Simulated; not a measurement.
# CH7NOSSi: single points with varied inputs, part 2 of 2

Gaussian basis; the settings change from run to run.

**6. rPW86-PBE/aug-cc-pVTZ**

Options: the search for lower states set to light.

Contents of in.yaml:

```yaml
crystal:
  periodic: [false, false, false]
  atoms:
    - {symbol: C, position_ang: [-1.774031, 0.984568, -0.428053]}
    - {symbol: O, position_ang: [-1.063734, -0.127451, 0.068102]}
    - {symbol: Si, position_ang: [0.557233, -0.309205, -0.085670]}
    - {symbol: N, position_ang: [1.120880, -1.807836, 0.473018]}
    - {symbol: S, position_ang: [1.415556, 1.254728, 1.092455]}
    - {symbol: H, position_ang: [-1.528495, 1.185403, -1.477546]}
    - {symbol: H, position_ang: [-1.560681, 1.885977, 0.155819]}
    - {symbol: H, position_ang: [-2.841027, 0.767029, -0.357202]}
    - {symbol: H, position_ang: [0.927329, -0.190033, -1.518880]}
    - {symbol: H, position_ang: [1.007847, -2.640027, -0.083244]}
    - {symbol: H, position_ang: [1.141128, -2.011409, 1.459060]}
    - {symbol: H, position_ang: [2.675097, 0.952957, 0.736142]}
basis:
  gaussian: {orbitals: aug-cc-pVTZ}
hamiltonian: {xc: {name: rPW86-PBE}}
scf: {lower_state_search: light}
```

The run is started by

```bash
$ dft run in.yaml --threads 4 --pin off --events-out ev --progress --plain --max-ram 10444MiB
```

The program printed:

```text
Functional definition: rPW86-PBE
  name "rPW86-PBE"
  cite "Murray, Lee & Langreth, J. Chem. Theory Comput. 5, 2754 (2009) doi:10.1021/ct900365q"
  cite "Perdew, Burke & Ernzerhof, Phys. Rev. Lett. 77, 3865 (1996) doi:10.1103/PhysRevLett.77.3865"
  parent pbe
  exchange = rpw86_x
  correlation = pbe_c
1740 factors; their error is unknown
mean field evaluation 1: about -23414.2998 eV, gradient 1.0e2 eV
mean field evaluation 2: about -23311.2533 eV, gradient 2.1e2 eV
mean field evaluation 4: about -23432.5698 eV, gradient 2.4e1 eV
mean field evaluation 8: about -23433.7875 eV, gradient 2.4e-1 eV
mean field evaluation 16: about -23433.7305 eV, gradient 4.3e-4 eV
mean field -23433.73049958 eV, -861.1737119067 hartree, gradient 7.3e-5 eV, S^2 0.000000; 0 other end points of the search recorded, 0 dependent functions left out
reference -23433.73066992 eV, -861.1737181665 hartree; 29, 29 occupied and 370, 370 virtual orbitals, 1740 factors
Total energy: -23433.73066992 eV, -861.1737181665 hartree
```

Wall time 4.3 s (4 threads of AMD EPYC 9R45, shared host); peak memory 0.88 GiB.

**7. SPW92/def2-TZVPD**

This run has relativity set to none.

in.yaml, as its differences from that of step 6:

```diff
@@ -16,4 +16,3 @@
 basis:
-  gaussian: {orbitals: aug-cc-pVTZ}
-hamiltonian: {xc: {name: rPW86-PBE}}
-scf: {lower_state_search: light}
+  gaussian: {orbitals: def2-TZVPD}
+hamiltonian: {xc: {name: SPW92}, pseudopotentials: {relativity: none}}
```

Launched as before.

The program printed:

```text
Functional definition: SPW92
  name "SPW92"
  cite "Dirac, Proc. Camb. Phil. Soc. 26, 376 (1930) doi:10.1017/S0305004100016108"
  cite "Slater, Phys. Rev. 81, 385 (1951) doi:10.1103/PhysRev.81.385"
  cite "Perdew & Wang, Phys. Rev. B 45, 13244 (1992) doi:10.1103/PhysRevB.45.13244"
  exchange = slater_x
  correlation = pw_c
1462 factors; their error is unknown
mean field evaluation 1: about -23283.1758 eV, gradient 9.4e1 eV
mean field evaluation 2: about -23211.5189 eV, gradient 1.9e2 eV
mean field evaluation 4: about -23299.2135 eV, gradient 2.2e1 eV
mean field evaluation 8: about -23300.1389 eV, gradient 1.7e-1 eV
mean field evaluation 16: about -23300.1063 eV, gradient 3.3e-4 eV
mean field -23300.10625959 eV, -856.2631116608 hartree, gradient 3.1e-5 eV, S^2 0.000000; 0 other end points of the search recorded, 0 dependent functions left out
reference -23300.10632687 eV, -856.2631141331 hartree; 29, 29 occupied and 237, 237 virtual orbitals, 1462 factors
Total energy: -23300.10632687 eV, -856.2631141331 hartree
```

It took 0.7 s on 4 threads of AMD EPYC 9R45, shared host.

**8. SVWN5/6-31G***

Options: charge -1, multiplicity 2, the search for lower states set to light.

in.yaml, as its differences from that of step 7:

```diff
@@ -16,3 +16,6 @@
 basis:
-  gaussian: {orbitals: def2-TZVPD}
-hamiltonian: {xc: {name: SPW92}, pseudopotentials: {relativity: none}}
+  gaussian: {orbitals: "6-31G*"}
+total_charge: -1
+magnetization: {spin_polarized: true, initial_magnetization: 1}
+hamiltonian: {xc: {name: SVWN5}}
+scf: {lower_state_search: light}
```

Same command.

The program printed:

```text
Functional definition: SVWN5
  name "SVWN5"
  cite "Dirac, Proc. Camb. Phil. Soc. 26, 376 (1930) doi:10.1017/S0305004100016108"
  cite "Slater, Phys. Rev. 81, 385 (1951) doi:10.1103/PhysRev.81.385"
  cite "Vosko, Wilk & Nusair, Can. J. Phys. 58, 1200 (1980) doi:10.1139/p80-159"
  exchange = slater_x
  correlation = vwn5_c
1214 factors; their error is unknown
mean field evaluation 1: about -23287.0900 eV, gradient 3.8e1 eV
mean field evaluation 2: about -23274.6109 eV, gradient 6.3e1 eV
mean field evaluation 4: about -23292.1923 eV, gradient 1.2e1 eV
mean field evaluation 8: about -23293.5896 eV, gradient 6.5e-1 eV
mean field evaluation 16: about -23293.5133 eV, gradient 1.7e-2 eV
mean field evaluation 32: about -23292.6052 eV, gradient 4.2e0 eV
mean field -23293.51329273 eV, -856.0208245975 hartree, gradient 1.4e-5 eV, S^2 0.750614; 6 other end points of the search recorded, 0 dependent functions left out
reference -23293.51332607 eV, -856.0208258225 hartree; 30, 29 occupied and 67, 68 virtual orbitals, 1214 factors
Total energy: -23293.51332607 eV, -856.0208258225 hartree
```

Run time: 0.9 s. Hardware: 4 threads of AMD EPYC 9R45, shared host.

⟨S²⟩ 0.751.

**9. BLYP/x2c-TZVPPall**

Options: atoms shaken by 0.03 Å, D3(BJ) with three-body dispersion.

Contents of in.yaml:

```yaml
crystal:
  periodic: [false, false, false]
  atoms:
    - {symbol: C, position_ang: [-1.713971, 0.968218, -0.387088]}
    - {symbol: O, position_ang: [-1.060150, -0.121461, 0.067540]}
    - {symbol: Si, position_ang: [0.576032, -0.274964, -0.081191]}
    - {symbol: N, position_ang: [1.192909, -1.804690, 0.488369]}
    - {symbol: S, position_ang: [1.441507, 1.277472, 1.021821]}
    - {symbol: H, position_ang: [-1.536025, 1.156873, -1.457137]}
    - {symbol: H, position_ang: [-1.558480, 1.905292, 0.136788]}
    - {symbol: H, position_ang: [-2.849499, 0.768358, -0.386635]}
    - {symbol: H, position_ang: [0.949439, -0.169167, -1.497186]}
    - {symbol: H, position_ang: [1.034720, -2.668041, -0.074252]}
    - {symbol: H, position_ang: [1.139540, -2.055644, 1.479377]}
    - {symbol: H, position_ang: [2.646031, 0.970752, 0.747723]}
basis:
  gaussian: {orbitals: x2c-TZVPPall}
hamiltonian: {xc: {name: BLYP}, dispersion: d3bjatm}
```

Same command.

The program printed:

```text
Functional definition: BLYP
  name "BLYP"
  cite "Becke, Phys. Rev. A 38, 3098 (1988) doi:10.1103/PhysRevA.38.3098"
  cite "Lee, Yang & Parr, Phys. Rev. B 37, 785 (1988) doi:10.1103/PhysRevB.37.785"
  parameter beta = 0.0042
  parameter a = 0.04918
  parameter b = 0.132
  parameter c = 0.2533
  parameter d = 0.349
  exchange = b88_x(beta = beta)
  correlation = lyp_c(a = a, b = b, c = c, d = d)
1493 factors; their error is unknown
mean field evaluation 1: about -23435.7315 eV, gradient 9.7e1 eV
mean field evaluation 2: about -23374.4437 eV, gradient 1.8e2 eV
mean field evaluation 4: about -23452.9517 eV, gradient 1.9e1 eV
mean field evaluation 8: about -23453.6240 eV, gradient 1.2e-1 eV
mean field evaluation 16: about -23453.5885 eV, gradient 4.8e-4 eV
mean field -23453.58846650 eV, -861.9034787308 hartree, gradient 5.1e-5 eV, S^2 0.000000; 0 other end points of the search recorded, 0 dependent functions left out
reference -23453.58886023 eV, -861.9034931999 hartree; 29, 29 occupied and 246, 246 virtual orbitals, 1493 factors
Total energy: -23454.18978335 eV, -861.9255767174 hartree
Relativity: scalar
```

Run time: 0.9 s. Hardware: 4 threads of AMD EPYC 9R45, shared host.

**10. r2SCAN/def2-mTZVPP**

Set apart from the defaults: the search for lower states set to light.

Contents of in.yaml:

```yaml
crystal:
  periodic: [false, false, false]
  atoms:
    - {symbol: C, position_ang: [-1.774031, 0.984568, -0.428053]}
    - {symbol: O, position_ang: [-1.063734, -0.127451, 0.068102]}
    - {symbol: Si, position_ang: [0.557233, -0.309205, -0.085670]}
    - {symbol: N, position_ang: [1.120880, -1.807836, 0.473018]}
    - {symbol: S, position_ang: [1.415556, 1.254728, 1.092455]}
    - {symbol: H, position_ang: [-1.528495, 1.185403, -1.477546]}
    - {symbol: H, position_ang: [-1.560681, 1.885977, 0.155819]}
    - {symbol: H, position_ang: [-2.841027, 0.767029, -0.357202]}
    - {symbol: H, position_ang: [0.927329, -0.190033, -1.518880]}
    - {symbol: H, position_ang: [1.007847, -2.640027, -0.083244]}
    - {symbol: H, position_ang: [1.141128, -2.011409, 1.459060]}
    - {symbol: H, position_ang: [2.675097, 0.952957, 0.736142]}
basis:
  gaussian: {orbitals: def2-mTZVPP}
hamiltonian: {xc: {name: r2SCAN}}
scf: {lower_state_search: light}
```

Same command.

The program printed:

```text
Functional definition: r2SCAN
  name "r2SCAN"
  cite "Furness, Kaplan, Ning, Perdew & Sun, J. Phys. Chem. Lett. 11, 8208 (2020) doi:10.1021/acs.jpclett.0c02405"
  cite "Furness, Kaplan, Ning, Perdew & Sun, J. Phys. Chem. Lett. 11, 9248 (2020) doi:10.1021/acs.jpclett.0c03077"
  parent r2scan
  parameter k0 = 0.174
  parameter k1 = 0.065
  parameter a1 = 4.9479
  exchange = r2scan_x(k0 = k0, k1 = k1, a1 = a1)
  correlation = r2scan_c
1387 factors; their error is unknown
mean field evaluation 1: about -23390.0282 eV, gradient 8.1e1 eV
mean field evaluation 2: about -23363.8541 eV, gradient 1.3e2 eV
mean field evaluation 4: about -23401.8721 eV, gradient 1.0e1 eV
mean field evaluation 8: about -23402.0481 eV, gradient 2.5e-1 eV
mean field evaluation 16: about -23402.0156 eV, gradient 2.3e-4 eV
mean field -23402.01558216 eV, -860.0082101884 hartree, gradient 4.8e-5 eV, S^2 0.000000; 0 other end points of the search recorded, 0 dependent functions left out
reference -23402.01559239 eV, -860.0082105646 hartree; 29, 29 occupied and 127, 127 virtual orbitals, 1387 factors
Total energy: -23402.01559239 eV, -860.0082105646 hartree
```

Run time: 0.9 s. Hardware: 4 threads of AMD EPYC 9R45, shared host.

**11. The runs in one table**

| level | charge | multiplicity | geometry | functions | energy (eV) | time |
| --- | --- | --- | --- | --- | --- | --- |
| PBE-QIDH/ANO-RCC-VTZP | 1 | 2 | shaken | 256 | -23424.927 | 24 s |
| r2SCAN/pcseg-2 | 0 | 1 | relaxed | 256 | -23400.513 | 1.7 s |
| r2SCAN50/def2-TZVP | 0 | 1 | relaxed | 209 | -23401.220 | 0.85 s |
| LC-wPBE/def2-SVP | 0 | 1 | shaken | 113 | -23427.396 | 1.9 s |
| rPW86-PBE/aug-cc-pVTZ | 0 | 1 | relaxed | 399 | -23433.731 | 4.3 s |
| SPW92/def2-TZVPD | 0 | 1 | relaxed | 266 | -23300.106 | 0.7 s |
| SVWN5/6-31G* | -1 | 2 | relaxed | 97 | -23293.513 | 0.9 s |
| BLYP/x2c-TZVPPall | 0 | 1 | shaken | 275 | -23454.190 | 0.9 s |
| r2SCAN/def2-mTZVPP | 0 | 1 | relaxed | 156 | -23402.016 | 0.9 s |

**12. Results**

This closing draws on all 2 parts.

| quantity | value |
| --- | --- |
| runs | 9 |
| quickest | SPW92/def2-TZVPD, 0.7 s |
| slowest | PBE-QIDH/ANO-RCC-VTZP, 24 s |
| spread of total energies, same state and geometry | 133.6 eV |

PBE-QIDH/ANO-RCC-VTZP took 34 times as long as SPW92/def2-TZVPD. The jobs differ in tasks and options as well as level. The totals spread over 134 eV; they can't be compared across methods or bases. At the PBE0-D4/def2-TZVP geometry and in the same state, the sound runs without point charges leave forces up to 0.35 eV/Å (r2SCAN/pcseg-2), against 9.4 eV/Å where the atoms were moved.
